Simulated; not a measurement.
# MnAlGe (P4/nmm): equation of state, part 2 of 4

How stiff is MnAlGe (P4/nmm)? Energies and pressures are computed at volumes on both sides of the relaxed cell and fitted.

DFT PBE, scalar-relativistic, plane waves, PAW. The steps go on from the part before.

### 3 Volume × 1.020

input.yaml reads:

```yaml
crystal:
  lattice:
    - [3.9124827913, 0.0, 0.0]
    - [0.0, 3.9124827913, 0.0]
    - [0.0, 0.0, 5.9676673105]
  atoms:
    - { symbol: Mn, position: [0.0, 0.0, 0.0], spin: 2.21 }
    - { symbol: Mn, position: [0.5, 0.5, 0.0], spin: 2.21 }
    - { symbol: Al, position: [0.5, 0.0, 0.7050747267] }
    - { symbol: Al, position: [0.0, 0.5, 0.2949252733] }
    - { symbol: Ge, position: [0.5, 0.0, 0.2783406198] }
    - { symbol: Ge, position: [0.0, 0.5, 0.7216593802] }
basis:
  ecutwfc: 420
  ecutrho_ratio: 4
kpoints:
  mp_grid: { grid: [10, 10, 8] }
hamiltonian:
  xc: pbe
scf:
  occupations: { method: gaussian, width: 0.05 }
output:
  forces: true
  stress: true
  eigenvalues: true
  populations: true
magnetization:
  spin_polarized: true
relax:
  f_tol: 0.01
  max_steps: 40
  cell: { stress_tol: 0.1, fix: [volume] }
```

On the command line:

```console
> dft run input.yaml --threads 2 --pin off --max-ram 5120MiB --backend cpu --events-out ev --progress --plain --runs-dir out
```

The log of the run:

```text
Warning: RAYON_NUM_THREADS=2 ignored (pool sized by the plan → 2); use --threads N
Engine: dft, x86_64-unknown-linux-gnu
Pseudopotentials: kind: paw
Pseudopotential: Mn, paw, valence charge 15, recommended cutoff 420 eV (normal), Mn.paw
Pseudopotential: Al, paw, valence charge 3, recommended cutoff 420 eV (normal), Al.paw
Pseudopotential: Ge, paw, valence charge 14, recommended cutoff 420 eV (normal), Ge.paw
Functional definition: PBE
  parameter kappa = 0.804
  parameter beta = 0.06672455060314922
  exchange = pbe_x(kappa = kappa, mu = beta*pi^2/3)
  correlation = pbe_c(beta = beta)
Crystal: 6 atoms, lattice volume = 91.350 Å³
Basis set: ecut = 420 eV, 1787 PW (Γ), exchange–correlation on 54×54×80 points (8 copies of the dense FFT grid, shifted against one another)
Bands: 42, of which v1, the nominal top of the filled ones, is band 32 counted from 1 (31 counted from 0)
Symmetry: 16 space group operations
Space group: P4/nmm (ITA 129), of the structure as read, at distance tolerance 4.5e-5 Å
Magnetic group: BNS 129.411 (UNI 1071), of the structure as read, at distance tolerance 4.5e-5 Å
k-points: 105 of 800
Non-local potential: Mn, projectors of the file, l = 0: 3, l = 1: 2, l = 2: 3, l = 3: 1
Non-local potential: Al, projectors of the file, l = 0: 2, l = 1: 2, l = 2: 1
Non-local potential: Ge, projectors of the file, l = 0: 2, l = 1: 2, l = 2: 3, l = 3: 1
PAW form: soft (Blöchl's): semilocal exchange-correlation on the pseudo side does not see the compensation charge
PAW one-centre angular grid: Mn, 590 points (default); XC on 64 Gauss nodes
PAW one-centre angular grid: Al, 110 points (default); XC on 64 Gauss nodes
PAW one-centre angular grid: Ge, 590 points (default); XC on 64 Gauss nodes
Initial density: superposition of atomic densities (chi_scale 0.1, normalization cell)
Starting moments: Σ|m| = 4.42 μB on 2 of 6 sites
Initial wavefunctions: pseudopotential atomic-orbital guess
Functional: x = pbe(κ = 0.804, μ = 0.2195149727645171), c = pbe(β = 0.06672455060314922)
SCF iter   1: F=—  HF=-17462.848534 eV  |F-HF|=—  |Δ(HF+E_count)|=         —  Δρ=2.86e-2 (↑2.86e-2 ↓2.62e-2)  dr2=2.59e0  dr2_m=1.55e-1  M=3.772 μB ∫|m|=4.393 μB  β_m=0.30  ethr=3.10e-3  ⟨swp⟩=6.6  Hψ=33211  notcnv=0  defer=12
Mixer restart at iter 1: flushing history
preconditioner: auto → Kerker (q_TF=auto, 2.571 Å⁻¹)  [metal: Δε(μ)=0.002 eV  Ē_g=15.178 eV  σ=0.050 eV  W_gap=0.02  n_scr=28 (ndim 8)  ℏωp=26.9 eV  f_vac=0.000  D(μ)=3.60/eV (n_scr^D=36)]
spin=Collinear: Kerker preconditioning applied to the charge; magnetization (m = ρ↑ − ρ↓) channel mixes plain (no charge-response kernel on spin).
SCF iter   2: F=—  HF=-17462.468542 eV  |F-HF|=—  |Δ(HF+E_count)|=   3.80e-1  Δρ=1.80e-2 (↑1.75e-2 ↓1.80e-2)  dr2=2.38e0  dr2_m=8.37e-2  M=3.835 μB ∫|m|=4.451 μB  β_m=0.42  ethr=3.10e-3  ⟨swp⟩=2.0  Hψ=11996  notcnv=0  defer=739
SCF iter   3: F=—  HF=-17463.254580 eV  |F-HF|=—  |Δ(HF+E_count)|=   7.86e-1  Δρ=1.54e-2 (↑1.53e-2 ↓1.54e-2)  dr2=2.42e0  dr2_m=3.73e-2  M=3.841 μB ∫|m|=4.442 μB  β_m=0.38  ethr=3.10e-3  ⟨swp⟩=2.0  Hψ=10112  notcnv=0  defer=751
SCF iter   4: F=—  HF=-17463.940896 eV  |F-HF|=—  |Δ(HF+E_count)|=   6.86e-1  Δρ=8.20e-3 (↑7.42e-3 ↓8.20e-3)  dr2=8.31e-1  dr2_m=9.34e-3  M=3.826 μB ∫|m|=4.372 μB  β_m=0.65  ethr=3.10e-3  ⟨swp⟩=2.4  Hψ=11823  notcnv=0  defer=743
SCF iter   5: F=—  HF=-17463.640701 eV  |F-HF|=—  |Δ(HF+E_count)|=   3.00e-1  Δρ=8.43e-3 (↑8.33e-3 ↓8.43e-3)  dr2=2.41e-1  dr2_m=1.44e-3  M=3.901 μB ∫|m|=4.369 μB  β_m=0.83  ethr=1.30e-3  ⟨swp⟩=3.0  Hψ=14229  notcnv=0  defer=694
SCF iter   6: F=—  HF=-17463.813430 eV  |F-HF|=—  |Δ(HF+E_count)|=         —  Δρ=6.81e-3 (↑1.67e-3 ↓6.81e-3)  dr2=6.54e-2  dr2_m=7.19e-3  M=4.013 μB ∫|m|=4.510 μB  β_m=0.83  ethr=3.76e-4  ⟨swp⟩=2.7  Hψ=13789  notcnv=0  defer=693
Mixer restart at iter 6: flushing history
SCF iter   7: F=—  HF=-17463.839271 eV  |F-HF|=—  |Δ(HF+E_count)|=   2.58e-2  Δρ=7.32e-3 (↑7.32e-3 ↓1.96e-3)  dr2=2.21e-2  dr2_m=1.43e-2  M=4.092 μB ∫|m|=4.620 μB  β_m=0.75  ethr=1.02e-4  ⟨swp⟩=2.6  Hψ=17357  notcnv=0  defer=694
SCF iter   8: F=—  HF=-17463.826193 eV  |F-HF|=—  |Δ(HF+E_count)|=   1.31e-2  Δρ=2.06e-3 (↑7.82e-4 ↓2.06e-3)  dr2=1.17e-2  dr2_m=4.13e-4  M=4.062 μB ∫|m|=4.585 μB  β_m=0.77  ethr=3.45e-5  ⟨swp⟩=2.1  Hψ=17664  notcnv=0  defer=689
SCF iter   9: F=—  HF=-17463.825659 eV  |F-HF|=—  |Δ(HF+E_count)|=   5.34e-4  Δρ=8.24e-4 (↑8.24e-4 ↓5.70e-4)  dr2=4.38e-4  dr2_m=2.70e-4  M=4.076 μB ∫|m|=4.609 μB  β_m=0.60  ethr=1.82e-5  ⟨swp⟩=3.0  Hψ=15270  notcnv=0  defer=689
SCF iter  10: F=—  HF=-17463.825015 eV  |F-HF|=—  |Δ(HF+E_count)|=   6.44e-4  Δρ=5.80e-4 (↑5.80e-4 ↓1.61e-4)  dr2=3.39e-4  dr2_m=4.71e-5  M=4.078 μB ∫|m|=4.614 μB  β_m=0.80  ethr=6.84e-7  ⟨swp⟩=2.0  Hψ=13504  notcnv=0  defer=689
SCF iter  11: F=—  HF=-17463.825080 eV  |F-HF|=—  |Δ(HF+E_count)|=   6.48e-5  Δρ=2.44e-4 (↑2.44e-4 ↓5.53e-5)  dr2=5.97e-5  dr2_m=9.97e-6  M=4.077 μB ∫|m|=4.613 μB  β_m=0.87  ethr=5.30e-7  ⟨swp⟩=2.6  Hψ=13334  notcnv=0  defer=689
SCF iter  12: F=—  HF=-17463.825087 eV  |F-HF|=—  |Δ(HF+E_count)|=   6.76e-6  Δρ=2.40e-5 (↑2.40e-5 ↓1.75e-5)  dr2=7.21e-7  dr2_m=2.46e-7  M=4.077 μB ∫|m|=4.612 μB  β_m=0.93  ethr=9.33e-8  ⟨swp⟩=2.8  Hψ=14754  notcnv=0  defer=689
SCF iter  13: F=—  HF=-17463.825087 eV  |F-HF|=—  |Δ(HF+E_count)|=   9.09e-9  Δρ=1.01e-5 (↑9.10e-6 ↓1.01e-5)  dr2=4.13e-7  dr2_m=1.87e-9  M=4.077 μB ∫|m|=4.613 μB  β_m=0.97  ethr=1.13e-9  ⟨swp⟩=2.0  Hψ=11642  notcnv=0  defer=689
SCF iter  14: F=—  HF=-17463.825087 eV  |F-HF|=—  |Δ(HF+E_count)|=   1.70e-9  Δρ=1.63e-6 (↑1.63e-6 ↓1.01e-6)  dr2=8.02e-9  dr2_m=2.18e-10  M=4.077 μB ∫|m|=4.613 μB  β_m=0.98  ethr=6.45e-10  ⟨swp⟩=2.0  Hψ=10209  notcnv=0  defer=689
SCF iter  15: F=-17463.825087 eV  HF=-17463.825087 eV  |F-HF|=1.96e-10  |Δ(HF+E_count)|=  4.69e-10  Δρ=2.07e-7 (↑1.91e-7 ↓2.07e-7)  dr2=3.38e-10  dr2_m=7.86e-12  M=4.077 μB ∫|m|=4.613 μB  ethr=1.25e-11  ⟨swp⟩=8.1  Hψ=31853  notcnv=0
SCF 1 converged in 15 iterations: F = -17463.825087 eV  dr2 = 3.38e-10
relax step   1: F+E_penalty+E_count = -17463.82508695 eV  Δ(F+E_penalty+E_count) = +0.000e0 eV  max|allowed force component| = 1.739e-2 eV/Å  Δτ_max = 0.0000 Å  P = -2.245 GPa  Ω = 91.350 Å³  fix = [volume]  reactions: volume -2.245 GPa  (15 SCF iters, dr2 threshold 1.00e-7 eV, accepted)
Basis set: ecut = 420 eV, 1795 PW (Γ), exchange–correlation on 54×54×80 points (8 copies of the dense FFT grid, shifted against one another)
Initial density: handed on by an earlier stage of this run
Starting moments: Σ|m| = 4.42 μB on 2 of 6 sites; this step starts from the density that it was given
Initial wavefunctions: those handed on with the density
iter 1 solved again at ethr=3.56e-8 eV; its pass at ethr=3.10e-3 eV (dr2=2.28e-5 eV) is discarded
SCF iter   1: F=—  HF=-17463.825193 eV  |F-HF|=—  |Δ(HF+E_count)|=         —  Δρ=3.54e-4 (↑3.54e-4 ↓2.57e-4)  dr2=2.41e-5  dr2_m=7.22e-5  M=4.066 μB ∫|m|=4.602 μB  β_m=0.65  ethr=3.56e-8  ⟨swp⟩=2.0  Hψ=38694  notcnv=0
preconditioner: auto → Kerker (q_TF=auto, 2.305 Å⁻¹)  [metal: Δε(μ)=0.022 eV  Ē_g=15.307 eV  σ=0.050 eV  W_gap=0.25  n_scr=20 (ndim 8)  ℏωp=26.9 eV  f_vac=0.000  D(μ)=2.46/eV (n_scr^D=16)]
spin=Collinear: Kerker preconditioning applied to the charge; magnetization (m = ρ↑ − ρ↓) channel mixes plain (no charge-response kernel on spin).
SCF iter   2: F=—  HF=-17463.825185 eV  |F-HF|=—  |Δ(HF+E_count)|=   7.95e-6  Δρ=1.52e-4 (↑8.25e-5 ↓1.52e-4)  dr2=1.37e-5  dr2_m=1.03e-5  M=4.066 μB ∫|m|=4.601 μB  β_m=0.64  ethr=3.56e-8  ⟨swp⟩=2.0  Hψ=13180  notcnv=0
SCF iter   3: F=—  HF=-17463.825192 eV  |F-HF|=—  |Δ(HF+E_count)|=   6.94e-6  Δρ=1.02e-4 (↑1.02e-4 ↓6.19e-5)  dr2=5.96e-6  dr2_m=5.03e-6  M=4.064 μB ∫|m|=4.599 μB  β_m=0.67  ethr=2.14e-8  ⟨swp⟩=2.0  Hψ=15139  notcnv=0
SCF iter   4: F=—  HF=-17463.825190 eV  |F-HF|=—  |Δ(HF+E_count)|=   1.75e-6  Δρ=2.40e-5 (↑2.40e-5 ↓1.43e-5)  dr2=3.50e-6  dr2_m=4.97e-8  M=4.064 μB ∫|m|=4.599 μB  β_m=0.83  ethr=9.31e-9  ⟨swp⟩=2.0  Hψ=13037  notcnv=0
SCF iter   5: F=—  HF=-17463.825189 eV  |F-HF|=—  |Δ(HF+E_count)|=   1.14e-6  Δρ=1.44e-5 (↑6.89e-6 ↓1.44e-5)  dr2=2.97e-7  dr2_m=1.64e-8  M=4.064 μB ∫|m|=4.598 μB  β_m=0.92  ethr=5.47e-9  ⟨swp⟩=2.0  Hψ=11289  notcnv=0
SCF iter   6: F=—  HF=-17463.825189 eV  |F-HF|=—  |Δ(HF+E_count)|=   4.98e-7  Δρ=5.86e-6 (↑3.81e-6 ↓5.86e-6)  dr2=7.57e-8  dr2_m=1.23e-9  M=4.064 μB ∫|m|=4.599 μB  β_m=0.92  ethr=4.64e-10  ⟨swp⟩=2.0  Hψ=14423  notcnv=0
SCF iter   7: F=—  HF=-17463.825189 eV  |F-HF|=—  |Δ(HF+E_count)|=   8.24e-8  Δρ=1.82e-6 (↑1.42e-6 ↓1.82e-6)  dr2=1.10e-8  dr2_m=8.86e-11  M=4.064 μB ∫|m|=4.599 μB  β_m=0.81  ethr=1.18e-10  ⟨swp⟩=2.0  Hψ=14362  notcnv=0
SCF iter   8: F=—  HF=-17463.825189 eV  |F-HF|=—  |Δ(HF+E_count)|=   1.26e-8  Δρ=3.07e-6 (↑2.74e-6 ↓3.07e-6)  dr2=4.61e-8  dr2_m=1.22e-10  M=4.064 μB ∫|m|=4.599 μB  β_m=0.90  ethr=1.72e-11  ⟨swp⟩=2.0  Hψ=13875  notcnv=0
SCF iter   9: F=-17463.825189 eV  HF=-17463.825189 eV  |F-HF|=3.97e-10  |Δ(HF+E_count)|=   4.21e-9  Δρ=3.11e-7 (↑2.22e-7 ↓3.11e-7)  dr2=4.35e-10  dr2_m=2.78e-12  M=4.064 μB ∫|m|=4.599 μB  ethr=1.72e-11  ⟨swp⟩=2.0  Hψ=25123  notcnv=0
SCF 2 converged in 9 iterations: F = -17463.825189 eV  dr2 = 4.35e-10
relax step   2: F+E_penalty+E_count = -17463.82518944 eV  Δ(F+E_penalty+E_count) = -1.025e-4 eV  max|allowed force component| = 5.462e-3 eV/Å  Δτ_max = 0.0017 Å  P = -2.231 GPa  Ω = 91.350 Å³  energy of the carried Pulay correction = +1.638e-15 eV  fix = [volume]  reactions: volume -2.231 GPa  (9 SCF iters, dr2 threshold 3.86e-8 eV, accepted)
Initial wavefunctions: pseudopotential atomic-orbital guess (no wavefunctions were taken with the density)
iter 1 solved again at ethr=5.29e-8 eV; its pass at ethr=3.10e-3 eV (dr2=3.39e-5 eV) is discarded
SCF iter   1: F=—  HF=-17463.825190 eV  |F-HF|=—  |Δ(HF+E_count)|=         —  Δρ=1.30e-5 (↑1.21e-5 ↓1.30e-5)  dr2=1.20e-8  dr2_m=2.33e-10  M=4.064 μB ∫|m|=4.599 μB  β_m=0.65  ethr=5.29e-8  ⟨swp⟩=3.0  Hψ=57945  notcnv=0
preconditioner: auto → Kerker (q_TF=auto, 2.305 Å⁻¹)  [metal: Δε(μ)=0.020 eV  Ē_g=15.307 eV  σ=0.050 eV  W_gap=0.22  n_scr=20 (ndim 8)  ℏωp=26.9 eV  f_vac=0.000  D(μ)=2.45/eV (n_scr^D=16)]
spin=Collinear: Kerker preconditioning applied to the charge; magnetization (m = ρ↑ − ρ↓) channel mixes plain (no charge-response kernel on spin).
SCF iter   2: F=—  HF=-17463.825193 eV  |F-HF|=—  |Δ(HF+E_count)|=   3.18e-6  Δρ=4.66e-6 (↑4.34e-6 ↓4.66e-6)  dr2=1.55e-9  dr2_m=3.34e-11  M=4.064 μB ∫|m|=4.599 μB  β_m=0.65  ethr=1.87e-11  ⟨swp⟩=2.3  Hψ=15379  notcnv=0
SCF iter   3: F=—  HF=-17463.825193 eV  |F-HF|=—  |Δ(HF+E_count)|=   3.24e-7  Δρ=9.99e-8 (↑8.46e-8 ↓9.99e-8)  dr2=2.70e-11  dr2_m=2.46e-13  M=4.064 μB ∫|m|=4.599 μB  β_m=0.60  ethr=2.43e-12  ⟨swp⟩=1.0  Hψ=8820  notcnv=0
SCF iter   4: F=-17463.825193 eV  HF=-17463.825193 eV  |F-HF|=2.55e-11  |Δ(HF+E_count)|=  3.27e-11  Δρ=7.84e-8 (↑3.02e-8 ↓7.84e-8)  dr2=2.48e-11  dr2_m=9.07e-13  M=4.064 μB ∫|m|=4.599 μB  ethr=1.00e-12  ⟨swp⟩=2.7  Hψ=27052  notcnv=0
SCF 3 converged in 4 iterations: F = -17463.825193 eV  dr2 = 2.48e-11
relax step   3: F+E_penalty+E_count = -17463.82519306 eV  Δ(F+E_penalty+E_count) = -3.613e-6 eV  max|allowed force component| = 5.459e-3 eV/Å  Δτ_max = 0.0000 Å  P = -2.231 GPa  Ω = 91.350 Å³  fix = [volume]  reactions: volume -2.231 GPa  stress off target by 3.40e-3 GPa on what of the cell is left free  SCF on the basis re-selected at this cell (its energy is not comparable with the rows above)  (4 SCF iters)
basis re-selected at this cell: Δ(F+E_penalty+E_count) = -3.613e-6 eV, ΔP = -0.000 GPa vs the last step (what re-selecting the basis moved, of the pressure what is left beyond the Pulay correction that the steps carried, after the strain that the cell walked since its last selection, with what the two solves' SCF thresholds leave and, on support functions, any second-order correction that the steps lacked; it is no measure of the basis error at this ecutwfc). This SCF's stress stands 3.40e-3 GPa from its target on what of the cell is left free (relax.cell.stress_tol is 1.00e-1 GPa) and its largest allowed force component is 5.46e-3 eV/Å (relax.f_tol is 1.00e-2 eV/Å): within both
SCF converged after 4 iterations
Magnetization: 4.0642 μB (34.0321 up, 29.9679 down)
Absolute magnetization: 4.6024 μB (∫|ρ↑−ρ↓|, with the PAW one-centre terms)
Spin contamination: 0.1536 ħ² per cell (⟨S²⟩ above its minimum at these occupations)
Per-site moments (μB) at R_I (Å): [(2.0553142206906267, 1.058226186963266), (2.0553142206906263, 1.058226186963266), (-0.027277476378885054, 1.0506206757199827), (-0.027277476378885113, 1.0506206757199825), (-0.05426104136902071, 1.0506206757199827), (-0.05426104136902082, 1.0506206757199825)]
Free energy (F): -17463.825193 eV
Harris-Foulkes:  -17463.825193 eV  (|F-HF|=2.55e-11)
Internal energy: -17463.822129 eV  (E = F + TS)
E sigma→0 (E₀):  -17463.823661 eV
Entropy (-TS):   -0.003064 eV (-0.511 meV/atom)
Fermi energy:    12.403825 eV
--- Per-component energies (eV) ---
  E_band       = -702.383496
  E_kinetic    = 885.730353
  E_local      = -10149.211533  (includes V_loc(G=0)·N_el)
  E_nonlocal   = 1342.627188
  E_hartree    = 4468.635221
  E_xc         = -460.693490
  E_vxc        = -482.030369  (∫ρ·V_xc dr)
  E_paw        = -7577.951122  (= ΣΔE_a)
  E_vpaw       = -1236.769617  (= ΣTr[D̂ρ^β])
  E_aug_tail   = 0.000481  (compensation charges beyond the density's cutoff)
  E_ewald      = -5972.959227
  E_smearing   = -0.003064  (= −TS)
  E_closure    = 0.000000  (closes the sum)
  Σ components = -17463.825193   (vs F -17463.825193, Δ=0.00e0)
--- Forces (eV/Å), atoms counted from 1 ---
  atom   1  Mn     0.00000000     0.00000000     0.00000000
  atom   2  Mn     0.00000000     0.00000000     0.00000000
  atom   3  Al     0.00000000     0.00000000     0.00545913
  atom   4  Al     0.00000000     0.00000000    -0.00545913
  atom   5  Ge     0.00000000     0.00000000    -0.00296335
  atom   6  Ge     0.00000000     0.00000000     0.00296335
  max |Σ_I F_I| component: 1.30e-17 eV/Å
--- Stress (GPa, compression-positive) ---
       -2.228928       0.000000       0.000000
        0.000000      -2.228928       0.000000
        0.000000       0.000000      -2.234031
  P = ⅓ Tr σ = -2.2306 GPa (-22.306 kbar)
--- Band table (eV; the first three rows and the last of 210) ---
  k-point 0 ↑: bands = ["-67.8912", "-67.8653", "-36.7337", "-36.7337", "-36.6138", "-36.6138", "-36.6066", "-36.5778", "-12.2023", "-12.1972", "-12.1971", "-12.1931", "-12.1598", "-12.1598", "-12.1536", "-12.1536", "-12.1506", "-12.1454", "0.2631", "3.0220", "5.8232", "7.1228", "8.5605", "8.5605", "9.4680", "9.7260", "9.7260", "10.3704", "10.5402", "10.5996", "10.8969", "10.8969", "11.3403", "12.6662", "12.9610", "14.8971", "14.8971", "15.4025", "16.0420", "16.2494", "16.3310", "16.3310"]
  k-point 1 ↑: bands = ["-67.8912", "-67.8653", "-36.7337", "-36.7337", "-36.6138", "-36.6138", "-36.6066", "-36.5778", "-12.2021", "-12.1974", "-12.1970", "-12.1932", "-12.1598", "-12.1598", "-12.1536", "-12.1536", "-12.1505", "-12.1455", "0.3251", "2.7927", "6.0535", "7.2017", "8.4975", "8.4975", "9.4683", "9.8569", "9.8569", "10.3290", "10.4484", "10.5603", "10.9001", "10.9001", "11.3403", "12.6662", "13.2125", "14.4118", "14.4118", "15.2050", "15.8048", "16.3840", "16.9032", "16.9032"]
  k-point 2 ↑: bands = ["-67.8912", "-67.8653", "-36.7337", "-36.7337", "-36.6138", "-36.6138", "-36.6066", "-36.5778", "-12.2016", "-12.1979", "-12.1967", "-12.1935", "-12.1598", "-12.1598", "-12.1536", "-12.1536", "-12.1503", "-12.1456", "0.5095", "2.2905", "6.4760", "7.4777", "8.3770", "8.3770", "9.4691", "10.0754", "10.1615", "10.1615", "10.3018", "10.6108", "10.9160", "10.9160", "11.3403", "12.6662", "13.6574", "13.6574", "13.7630", "14.8562", "15.0540", "16.5812", "16.6606", "17.9148"]
  k-point 104 ↓: bands = ["-65.6267", "-65.6267", "-34.5506", "-34.5506", "-34.3911", "-34.3911", "-34.3870", "-34.3870", "-12.2180", "-12.2180", "-12.1972", "-12.1972", "-12.1709", "-12.1709", "-12.1661", "-12.1661", "-12.1560", "-12.1560", "3.5416", "3.5416", "7.0484", "7.0484", "7.1625", "7.1625", "7.3925", "7.3925", "10.2975", "10.2975", "11.1890", "11.1890", "12.8737", "12.8737", "13.3019", "13.3019", "14.3705", "14.3705", "15.1624", "15.1624", "16.8093", "16.8093", "17.3027", "17.3027"]
--- Relaxed structure (2 steps of the walk, 2 accepted, 1 SCFs on fresh bases) ---
  F+E_penalty+E_count = -17463.82519306 eV   max|allowed force component| = 5.459e-3 eV/Å   (the final SCF, on the basis selected at the relaxed cell)
  cell:  # Å, volume = 91.3502 Å³
    - [3.9142224441597335, 0.0, 0.0]
    - [0.0, 3.9142224441597335, 0.0]
    - [0.0, 0.0, 5.962363900887593]
  atoms:
    - { symbol: Mn, position: [-9.614309182383547e-38, 3.2047697274611824e-38, 0.0] }
    - { symbol: Mn, position: [0.5, 0.5, 0.0] }
    - { symbol: Al, position: [0.5, -1.6023848637305907e-38, 0.7053521181161112] }
    - { symbol: Al, position: [9.614309182383547e-38, 0.5, 0.29464788188388896] }
    - { symbol: Ge, position: [0.5, -1.6023848637305907e-38, 0.2781793966578538] }
    - { symbol: Ge, position: [0.0, 0.5, 0.7218206033421463] }
--- Löwdin populations: 6 sites ---
  site symbol       q [e]    m [muB]
     0     Mn     14.5235     2.1812
     1     Mn     14.5235     2.1812
     2     Al      2.9719    -0.0555
     3     Al      2.9719    -0.0555
     4     Ge     14.3182    -0.1010
     5     Ge     14.3182    -0.1010
  spilling = 0.005825 (of n_electrons = 64.000000)
```

Run time: 48 s. Hardware: 2 threads of Intel Xeon 6975P-C (Granite Rapids), shared host; peak memory 0.87 GiB.

How the relaxation went:

```csv
step,energy from step 1 (meV/atom),largest force component (eV/Å),pressure (GPa),volume (Å³/atom)
1,0.0,0.017,-2.24,15.225
2,0.0,0.005,-2.23,15.225
3,0.0,0.005,-2.23,15.225
```

Step 1 is the start. Step 3 repeats the geometry before it on a plane-wave basis chosen anew for the final cell, which leaves the energy as it was.

This gives: volume 15.225 Å³/atom, pressure -2.23 GPa, a metal on this mesh, moments in the atoms' spheres Mn 2.06; Ge -0.05 μB.

(Continued in part 3 of 4.)
